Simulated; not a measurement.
# MnCl2O2: magnetic states

This session on MnCl2O2 sets out to find which magnetic order is lowest.

Program: an electronic-structure code. Level of theory: DFT PBE, scalar-relativistic, plane waves, PAW for the base; runs at other levels say so in their headings and inputs. These are calculated values, not measurements.

1 further run of the same task is left out (it didn't finish).

### 1 The system as given

It takes space group C2/m (No. 12, monoclinic). The conventional cell has a = 7.119 Å, b = 7.320 Å, c = 3.643 Å, α = 90.00°, β = 100.67°, γ = 90.00°. Cl (site symmetry m) has 2 Mn at 2.42 to 2.58 Å as nearest neighbours. O (site symmetry 2) has 1 Mn at 1.75 Å as nearest neighbours.

Structure file:

```cif
data_structure
_symmetry_space_group_name_H-M 'C2/m'
_symmetry_Int_Tables_number 12
_cell_length_a 7.1185
_cell_length_b 7.3200
_cell_length_c 3.6430
_cell_angle_alpha 90.000
_cell_angle_beta 100.668
_cell_angle_gamma 90.000
_cell_volume 186.55
loop_
_atom_site_label
_atom_site_type_symbol
_atom_site_symmetry_multiplicity
_atom_site_Wyckoff_symbol
_atom_site_fract_x
_atom_site_fract_y
_atom_site_fract_z
_atom_site_occupancy
Mn1 Mn 2 a 0.00000 0.00000 0.00000 1
Cl1 Cl 4 i 0.75538 0.00000 0.44161 1
O1 O 4 g 0.50000 0.26084 0.00000 1
```

Source of the structure: the Materials Project (structure only). It is taken as it stands there.

### 2 The base input

File input.yaml:

```yaml
crystal:
  lattice:
    - [3.559251, -3.659995, 0.0]
    - [3.559251, 3.659995, 0.0]
    - [-0.67439, 0.0, 3.580017]
  atoms:
    - { symbol: Mn, position: [0.0, 0.0, 0.0], spin: 1.93 }
    - { symbol: Cl, position: [0.755375, 0.755375, 0.441613] }
    - { symbol: Cl, position: [0.244625, 0.244625, 0.558387] }
    - { symbol: O, position: [0.239162, 0.760838, 0.0], spin: -0.43 }
    - { symbol: O, position: [0.760838, 0.239162, 0.0], spin: -0.43 }
basis:
  ecutwfc: 420
kpoints:
  mp_grid: { grid: [8, 8, 10] }
hamiltonian:
  xc: pbe
scf:
  occupations: { method: gaussian, width: 0.1 }
output:
  forces: true
  stress: true
  eigenvalues: true
  populations: true
magnetization:
  spin_polarized: true
```

It was run beforehand and gave: -1437.9462 eV/atom at zero smearing, pressure -8.46 GPa, largest force 2.913 eV/Å, no gap on the mesh, site moments Mn +1.75, Cl -0.10 (×2), O -0.39 (×2) μB, in 19 SCF cycles and 2.2 min.

### 3 Relaxing from the start: no spin polarisation

File input.yaml:

```yaml
crystal:
  lattice:
    - [3.559251, -3.659995, 0.0]
    - [3.559251, 3.659995, 0.0]
    - [-0.67439, 0.0, 3.580017]
  atoms:
    - { symbol: Mn, position: [0.0, 0.0, 0.0] }
    - { symbol: Cl, position: [0.755375, 0.755375, 0.441613] }
    - { symbol: Cl, position: [0.244625, 0.244625, 0.558387] }
    - { symbol: O, position: [0.239162, 0.760838, 0.0] }
    - { symbol: O, position: [0.760838, 0.239162, 0.0] }
basis:
  ecutwfc: 420
kpoints:
  mp_grid: { grid: [8, 8, 10] }
hamiltonian:
  xc: pbe
scf:
  occupations: { method: gaussian, width: 0.1 }
  lower_state_search: "off"
output:
  forces: true
  stress: true
  eigenvalues: true
relax:
  adjacent_minimum: "off"
  f_tol: 0.01
  max_steps: 60
  cell: { stress_tol: 0.05 }
```

On the command line:

```sh
$ dft run input.yaml --threads 1 --pin off --max-ram 2560MiB --backend cpu --events-out ev --progress --plain --runs-dir out
```

Standard output:

```text
Warning: RAYON_NUM_THREADS=1 ignored (pool sized by the plan → 1); use --threads N
Engine: dft, aarch64-unknown-linux-gnu
Pseudopotentials: kind: paw
Pseudopotential: Mn, paw, valence charge 15, recommended cutoff 420 eV (normal), Mn.paw
Pseudopotential: Cl, paw, valence charge 7, recommended cutoff 420 eV (normal), Cl.paw
Pseudopotential: O, paw, valence charge 6, recommended cutoff 420 eV (normal), O.paw
Functional definition: PBE
  parameter kappa = 0.804
  parameter beta = 0.06672455060314922
  exchange = pbe_x(kappa = kappa, mu = beta*pi^2/3)
  correlation = pbe_c(beta = beta)
Crystal: 5 atoms, lattice volume = 93.273 Å³
Basis set: ecut = 420 eV, 1827 PW (Γ), exchange–correlation on 72×72×50 points (8 copies of the dense FFT grid, shifted against one another)
Bands: 26, of which v1, the nominal top of the filled ones, is band 21 counted from 1 (20 counted from 0)
Symmetry: 4 space group operations
Space group: C2/m (ITA 12), of the structure as read, at distance tolerance 4.5e-5 Å
k-points: 186 of 640
Non-local potential: Mn, projectors of the file, l = 0: 3, l = 1: 2, l = 2: 3, l = 3: 1
Non-local potential: Cl, projectors of the file, l = 0: 2, l = 1: 2, l = 2: 2
Non-local potential: O, projectors of the file, l = 0: 2, l = 1: 2, l = 2: 1
PAW form: soft (Blöchl's): semilocal exchange-correlation on the pseudo side does not see the compensation charge
PAW one-centre angular grid: Mn, 590 points (default); XC on 64 Gauss nodes
PAW one-centre angular grid: Cl, 110 points (default); XC on 64 Gauss nodes
PAW one-centre angular grid: O, 110 points (default); XC on 64 Gauss nodes
Initial density: superposition of atomic densities (neutral atoms: chi_scale 0, normalization atom), corrected by the library's trained network
Initial wavefunctions: pseudopotential atomic-orbital guess
Functional: x = pbe(κ = 0.804, μ = 0.2195149727645171), c = pbe(β = 0.06672455060314922)
SCF iter   1: F=—  HF=-7189.464851 eV  |F-HF|=—  |Δ(HF+E_count)|=         —  Δρ=1.19e-2  dr2=1.34e-1  ethr=1.77e-3  ⟨swp⟩=5.8  Hψ=21998  notcnv=0
preconditioner: auto → LDOS  [metal: Δε(μ)=0.001 eV  Ē_g=8.111 eV  σ=0.100 eV  W_gap=0.01  n_scr=20 (ndim 8)  ℏωp=22.1 eV  f_vac=0.092  D(μ)=7.73/eV (n_scr^D=84)  β→1.0]
SCF iter   2: F=—  HF=-7189.453172 eV  |F-HF|=—  |Δ(HF+E_count)|=   1.17e-2  Δρ=6.08e-3  dr2=3.12e-2  ethr=3.27e-4  ⟨swp⟩=2.0  Hψ=7093  notcnv=0  defer=186
SCF iter   3: F=—  HF=-7189.454238 eV  |F-HF|=—  |Δ(HF+E_count)|=   1.07e-3  Δρ=4.17e-3  dr2=2.16e-2  ethr=7.61e-5  ⟨swp⟩=3.0  Hψ=7707  notcnv=0  defer=186
SCF iter   4: F=—  HF=-7189.453425 eV  |F-HF|=—  |Δ(HF+E_count)|=   8.13e-4  Δρ=1.94e-3  dr2=4.42e-3  ethr=5.26e-5  ⟨swp⟩=1.0  Hψ=4650  notcnv=0  defer=186
SCF iter   5: F=—  HF=-7189.452916 eV  |F-HF|=—  |Δ(HF+E_count)|=   5.09e-4  Δρ=1.01e-3  dr2=1.43e-3  ethr=1.08e-5  ⟨swp⟩=1.0  Hψ=4650  notcnv=0  defer=186
SCF iter   6: F=—  HF=-7189.452705 eV  |F-HF|=—  |Δ(HF+E_count)|=   2.11e-4  Δρ=3.61e-4  dr2=1.62e-4  ethr=3.50e-6  ⟨swp⟩=1.4  Hψ=5489  notcnv=0  defer=186
SCF iter   7: F=—  HF=-7189.452685 eV  |F-HF|=—  |Δ(HF+E_count)|=   1.95e-5  Δρ=1.84e-4  dr2=3.36e-5  ethr=3.95e-7  ⟨swp⟩=2.3  Hψ=6516  notcnv=0  defer=186
SCF iter   8: F=—  HF=-7189.452721 eV  |F-HF|=—  |Δ(HF+E_count)|=   3.63e-5  Δρ=8.01e-5  dr2=7.36e-6  ethr=8.19e-8  ⟨swp⟩=1.0  Hψ=4650  notcnv=0  defer=186
SCF iter   9: F=-7189.452721 eV  HF=-7189.452721 eV  |F-HF|=4.16e-8  |Δ(HF+E_count)|=   4.58e-8  Δρ=7.06e-6  dr2=1.79e-8  ethr=2.44e-10  ⟨swp⟩=8.2  Hψ=21234  notcnv=0
SCF 1 converged in 9 iterations: F = -7189.452721 eV  dr2 = 1.79e-8
relax step   1: F+E_penalty+E_count = -7189.45272143 eV  Δ(F+E_penalty+E_count) = +0.000e0 eV  max|allowed force component| = 3.658e0 eV/Å  Δτ_max = 0.0000 Å  P = -11.739 GPa  Ω = 93.273 Å³  (9 SCF iters, dr2 threshold 1.00e-7 eV, accepted)
[... from here on, the SCF cycles and remarks between the steps are left out ...]
relax step   2: F+E_penalty+E_count = -7190.20548626 eV  Δ(F+E_penalty+E_count) = -7.528e-1 eV  max|allowed force component| = 1.863e0 eV/Å  Δτ_max = 0.1875 Å  P = -3.687 GPa  Ω = 92.018 Å³  energy of the carried Pulay correction = +2.056e-3 eV  (11 SCF iters, dr2 threshold 5.00e-7 eV, accepted)
relax step   3: F+E_penalty+E_count = -7190.29397685 eV  Δ(F+E_penalty+E_count) = -8.849e-2 eV  max|allowed force component| = 1.296e0 eV/Å  Δτ_max = 0.1258 Å  P = +3.834 GPa  Ω = 93.995 Å³  energy of the carried Pulay correction = -1.172e-3 eV  (10 SCF iters, dr2 threshold 5.00e-7 eV, accepted)
relax step   4: F+E_penalty+E_count = -7190.33730760 eV  Δ(F+E_penalty+E_count) = -4.333e-2 eV  max|allowed force component| = 1.799e-1 eV/Å  Δτ_max = 0.0751 Å  P = -0.497 GPa  Ω = 98.700 Å³  energy of the carried Pulay correction = -8.584e-3 eV  (10 SCF iters, dr2 threshold 5.00e-7 eV, accepted)
relax step   5: F+E_penalty+E_count = -7190.34521393 eV  Δ(F+E_penalty+E_count) = -7.906e-3 eV  max|allowed force component| = 8.641e-2 eV/Å  Δτ_max = 0.0326 Å  P = -0.206 GPa  Ω = 96.926 Å³  energy of the carried Pulay correction = -5.833e-3 eV  (7 SCF iters, dr2 threshold 5.00e-7 eV, accepted)
relax step   6: F+E_penalty+E_count = -7190.34916000 eV  Δ(F+E_penalty+E_count) = -3.946e-3 eV  max|allowed force component| = 2.322e-2 eV/Å  Δτ_max = 0.0219 Å  P = -0.134 GPa  Ω = 95.538 Å³  energy of the carried Pulay correction = -3.643e-3 eV  (9 SCF iters, dr2 threshold 5.00e-7 eV, accepted)
relax step   7: F+E_penalty+E_count = -7190.34991294 eV  Δ(F+E_penalty+E_count) = -7.529e-4 eV  max|allowed force component| = 2.418e-3 eV/Å  Δτ_max = 0.0029 Å  P = -0.003 GPa  Ω = 95.158 Å³  energy of the carried Pulay correction = -3.038e-3 eV  (7 SCF iters, dr2 threshold 1.13e-7 eV, accepted)
relax step   8: F+E_penalty+E_count = -7190.35010042 eV  Δ(F+E_penalty+E_count) = -1.875e-4 eV  max|allowed force component| = 1.445e-3 eV/Å  Δτ_max = 0.0027 Å  P = +0.012 GPa  Ω = 95.073 Å³  energy of the carried Pulay correction = -2.902e-3 eV  (10 SCF iters, accepted)
relax step   9: F+E_penalty+E_count = -7190.35019495 eV  Δ(F+E_penalty+E_count) = -9.454e-5 eV  max|allowed force component| = 9.800e-4 eV/Å  Δτ_max = 0.0041 Å  P = +0.007 GPa  Ω = 95.031 Å³  energy of the carried Pulay correction = -2.836e-3 eV  (11 SCF iters, accepted)
relax step  10: F+E_penalty+E_count = -7190.36695586 eV  Δ(F+E_penalty+E_count) = -1.676e-2 eV  max|allowed force component| = 1.036e-3 eV/Å  Δτ_max = 0.0000 Å  P = +0.261 GPa  Ω = 95.031 Å³  stress off target by 4.94e-1 GPa  SCF on the basis re-selected at this cell (its energy is not comparable with the rows above)  (9 SCF iters)
relax step  11: F+E_penalty+E_count = -7190.36890330 eV  Δ(F+E_penalty+E_count) = -1.947e-3 eV  max|allowed force component| = 1.388e-1 eV/Å  Δτ_max = 0.0396 Å  P = +0.451 GPa  Ω = 97.153 Å³  energy of the carried Pulay correction = -3.838e-3 eV  (10 SCF iters, dr2 threshold 5.00e-7 eV, accepted)
relax step  12: F+E_penalty+E_count = -7190.36687006 eV  Δ(F+E_penalty+E_count) = +2.033e-3 eV  max|allowed force component| = 3.843e-2 eV/Å  Δτ_max = 0.0237 Å  P = -0.093 GPa  Ω = 99.038 Å³  energy of the carried Pulay correction = -7.766e-3 eV  (9 SCF iters, dr2 threshold 5.00e-7 eV, accepted)
relax step  13: F+E_penalty+E_count = -7190.36555030 eV  Δ(F+E_penalty+E_count) = +1.320e-3 eV  max|allowed force component| = 2.708e-3 eV/Å  Δτ_max = 0.0085 Å  P = +0.008 GPa  Ω = 99.691 Å³  energy of the carried Pulay correction = -9.322e-3 eV  (8 SCF iters, dr2 threshold 9.23e-8 eV, accepted)
relax step  14: F+E_penalty+E_count = -7190.37698786 eV  Δ(F+E_penalty+E_count) = -1.144e-2 eV  max|allowed force component| = 2.211e-3 eV/Å  Δτ_max = 0.0000 Å  P = +0.061 GPa  Ω = 99.691 Å³  stress off target by 1.37e-1 GPa  SCF on the basis re-selected at this cell (its energy is not comparable with the rows above)  (9 SCF iters)
relax step  15: F+E_penalty+E_count = -7190.37557686 eV  Δ(F+E_penalty+E_count) = +1.411e-3 eV  max|allowed force component| = 5.573e-3 eV/Å  Δτ_max = 0.0186 Å  P = +0.011 GPa  Ω = 101.129 Å³  energy of the carried Pulay correction = -2.415e-3 eV  (9 SCF iters, dr2 threshold 4.68e-8 eV, accepted)
relax step  16: F+E_penalty+E_count = -7190.37451523 eV  Δ(F+E_penalty+E_count) = +1.062e-3 eV  max|allowed force component| = 4.775e-3 eV/Å  Δτ_max = 0.0121 Å  P = +0.010 GPa  Ω = 101.787 Å³  energy of the carried Pulay correction = -3.605e-3 eV  (12 SCF iters, accepted)
relax step  17: F+E_penalty+E_count = -7190.37847632 eV  Δ(F+E_penalty+E_count) = -3.961e-3 eV  max|allowed force component| = 4.675e-3 eV/Å  Δτ_max = 0.0000 Å  P = +0.026 GPa  Ω = 101.787 Å³  stress off target by 6.85e-2 GPa  SCF on the basis re-selected at this cell (its energy is not comparable with the rows above)  (8 SCF iters)
relax step  18: F+E_penalty+E_count = -7190.37772454 eV  Δ(F+E_penalty+E_count) = +7.518e-4 eV  max|allowed force component| = 9.384e-3 eV/Å  Δτ_max = 0.0155 Å  P = -0.024 GPa  Ω = 102.358 Å³  energy of the carried Pulay correction = -9.237e-4 eV  (9 SCF iters, dr2 threshold 1.17e-8 eV, accepted)
relax step  19: F+E_penalty+E_count = -7190.37875424 eV  Δ(F+E_penalty+E_count) = -1.030e-3 eV  max|allowed force component| = 9.523e-3 eV/Å  Δτ_max = 0.0000 Å  P = -0.020 GPa  Ω = 102.358 Å³  stress off target by 4.26e-2 GPa  SCF on the basis re-selected at this cell (its energy is not comparable with the rows above)  (7 SCF iters)
basis re-selected at this cell: Δ(F+E_penalty+E_count) = -1.030e-3 eV, ΔP = +0.004 GPa vs the last step (what re-selecting the basis moved, of the pressure what is left beyond the Pulay correction that the steps carried, after the strain that the cell walked since its last selection, with what the two solves' SCF thresholds leave and, on support functions, any second-order correction that the steps lacked; it is no measure of the basis error at this ecutwfc). This SCF's stress stands 4.26e-2 GPa from its target on what of the cell is left free (relax.cell.stress_tol is 5.00e-2 GPa) and its largest allowed force component is 9.52e-3 eV/Å (relax.f_tol is 1.00e-2 eV/Å): within both
SCF converged after 7 iterations
Free energy (F): -7190.378754 eV
Harris-Foulkes:  -7190.378754 eV  (|F-HF|=2.73e-11)
Internal energy: -7190.353632 eV  (E = F + TS)
E sigma→0 (E₀):  -7190.366193 eV
Entropy (-TS):   -0.025122 eV (-5.024 meV/atom)
Fermi energy:    1.347817 eV
--- Per-component energies (eV) ---
  E_band       = -574.377327
  E_kinetic    = 966.401000
  E_local      = -5417.052889  (includes V_loc(G=0)·N_el)
  E_nonlocal   = 383.490105
  E_hartree    = 2205.257123
  E_xc         = -471.645719
  E_vxc        = -572.548861  (∫ρ·V_xc dr)
  E_paw        = -2923.113071  (= ΣΔE_a)
  E_vpaw       = -345.186081  (= ΣTr[D̂ρ^β])
  E_aug_tail   = 0.004818  (compensation charges beyond the density's cutoff)
  E_ewald      = -1933.694999
  E_smearing   = -0.025122  (= −TS)
  E_closure    = -0.000000  (closes the sum)
  Σ components = -7190.378754   (vs F -7190.378754, Δ=0.00e0)
--- Forces (eV/Å), atoms counted from 1 ---
  atom   1  Mn     0.00000000     0.00000000     0.00000000
  atom   2  Cl     0.00904783     0.00000000     0.00071245
  atom   3  Cl    -0.00904783    -0.00000000    -0.00071245
  atom   4  O      0.00000000     0.00952323    -0.00000000
  atom   5  O     -0.00000000    -0.00952323     0.00000000
  max |Σ_I F_I| component: 1.08e-19 eV/Å
--- Stress (GPa, compression-positive) ---
       -0.037892       0.000000       0.017236
        0.000000      -0.041844       0.000000
        0.017236       0.000000       0.020643
  P = ⅓ Tr σ = -0.0197 GPa (-0.197 kbar)
--- Band table (eV; the first three rows and the last of 186) ---
  k-point 0: bands = ["-78.5944", "-47.7404", "-47.1428", "-47.1105", "-15.7523", "-14.5604", "-12.9179", "-12.5337", "-2.7966", "-2.7832", "-2.6597", "-1.9137", "-1.7618", "-0.8541", "-0.6716", "-0.4941", "0.8037", "0.8163", "1.0283", "1.1254", "1.2000", "3.2047", "3.2907", "3.4498", "5.6253", "9.1488"]
[... 3 lines left out ...]
--- Relaxed structure (15 steps of the walk, 15 accepted, 4 SCFs on fresh bases) ---
  F+E_penalty+E_count = -7190.37875424 eV   max|allowed force component| = 9.523e-3 eV/Å   (the final SCF, on the basis selected at the relaxed cell)
  cell:  # Å, volume = 102.3581 Å³
    - [3.7655185353259606, -3.9510565627824783, 0.3468404449812458]
    - [3.7655185353259606, 3.9510565627824783, 0.3468404449812458]
    - [-0.364608552675282, 0.0, 3.4063819641885065]
  atoms:
    - { symbol: Mn, position: [3.9557279291176265e-20, 3.9557279291176265e-20, -9.691146583811233e-20] }
    - { symbol: Cl, position: [0.7880924014761505, 0.7880924014761505, 0.4931190361471424] }
    - { symbol: Cl, position: [0.21190759852384944, 0.21190759852384944, 0.5068809638528575] }
    - { symbol: O, position: [0.2061728402487224, 0.7938271597512776, -1.3877787807814457e-17] }
    - { symbol: O, position: [0.7938271597512776, 0.2061728402487224, -1.3877787807814457e-17] }
```

Wall time 11 min (1 thread of Arm Neoverse V1, shared host); peak memory 0.64 GiB.

The steps of the relaxation:

| step | E - E(step 1) (eV/cell) | largest force component (eV/Å) | pressure (GPa) | volume (Å³) |
| --- | --- | --- | --- | --- |
| 1 | 0.0000 | 3.6583 | -11.74 | 93.27 |
| 2 | -0.7528 | 1.8628 | -3.69 | 92.02 |
| 3 | -0.8413 | 1.2959 | 3.83 | 94.00 |
| 4 | -0.8846 | 0.1799 | -0.50 | 98.70 |
| 5 | -0.8925 | 0.0864 | -0.21 | 96.93 |
| 6 | -0.8964 | 0.0232 | -0.13 | 95.54 |
| 7 | -0.8972 | 0.0024 | 0.00 | 95.16 |
| 8 | -0.8974 | 0.0014 | 0.01 | 95.07 |
| 9 | -0.8975 | 0.0010 | 0.01 | 95.03 |
| 10 | -0.9142 | 0.0010 | 0.26 | 95.03 |
| 11 | -0.9162 | 0.1388 | 0.45 | 97.15 |
| 12 | -0.9141 | 0.0384 | -0.09 | 99.04 |
| 13 | -0.9128 | 0.0027 | 0.01 | 99.69 |
| 14 | -0.9243 | 0.0022 | 0.06 | 99.69 |
| 15 | -0.9229 | 0.0056 | 0.01 | 101.13 |
| 16 | -0.9218 | 0.0048 | 0.01 | 101.79 |
| 17 | -0.9258 | 0.0047 | 0.03 | 101.79 |
| 18 | -0.9250 | 0.0094 | -0.02 | 102.36 |
| 19 | -0.9260 | 0.0095 | -0.02 | 102.36 |

Step 1 is the start. Steps 10, 14, 17, 19 each repeat the geometry before them on a plane-wave basis chosen anew, so the energy can jump there without any move. The walk judges its steps with a correction for the finite basis (Pulay term) that this column leaves out, so accepted steps can climb here and lower ones be refused.

Lengths and angles in the start's conventional setting:

|  | before | after | change |
| --- | --- | --- | --- |
| a (Å) | 7.119 | 7.563 | +6.2 % |
| b (Å) | 7.320 | 7.902 | +8.0 % |
| c (Å) | 3.643 | 3.426 | -6.0 % |
| β (°) | 100.67 | 90.85 | -9.8 % |
| volume (Å³/atom) | 18.65 | 20.47 | +9.7 % |
| shortest distance (Å) | 1.751 | 1.629 | -6.9 % |
| space group (0.01 Å) | C2/m | C2/m | same |

The end holds layers, chains or molecules that no bond joins, and this functional has no dispersion term, so the space between them comes out too large.

Forces and stress were held to the start's 4 operations: a distortion of lower symmetry was not tested.

This run gives -1438.0732 eV/atom at zero smearing, volume 20.47 Å³/atom and no gap on the mesh.

These runs hit the time limit and are left out: ferromagnetic.

[end of part 1 of 2]
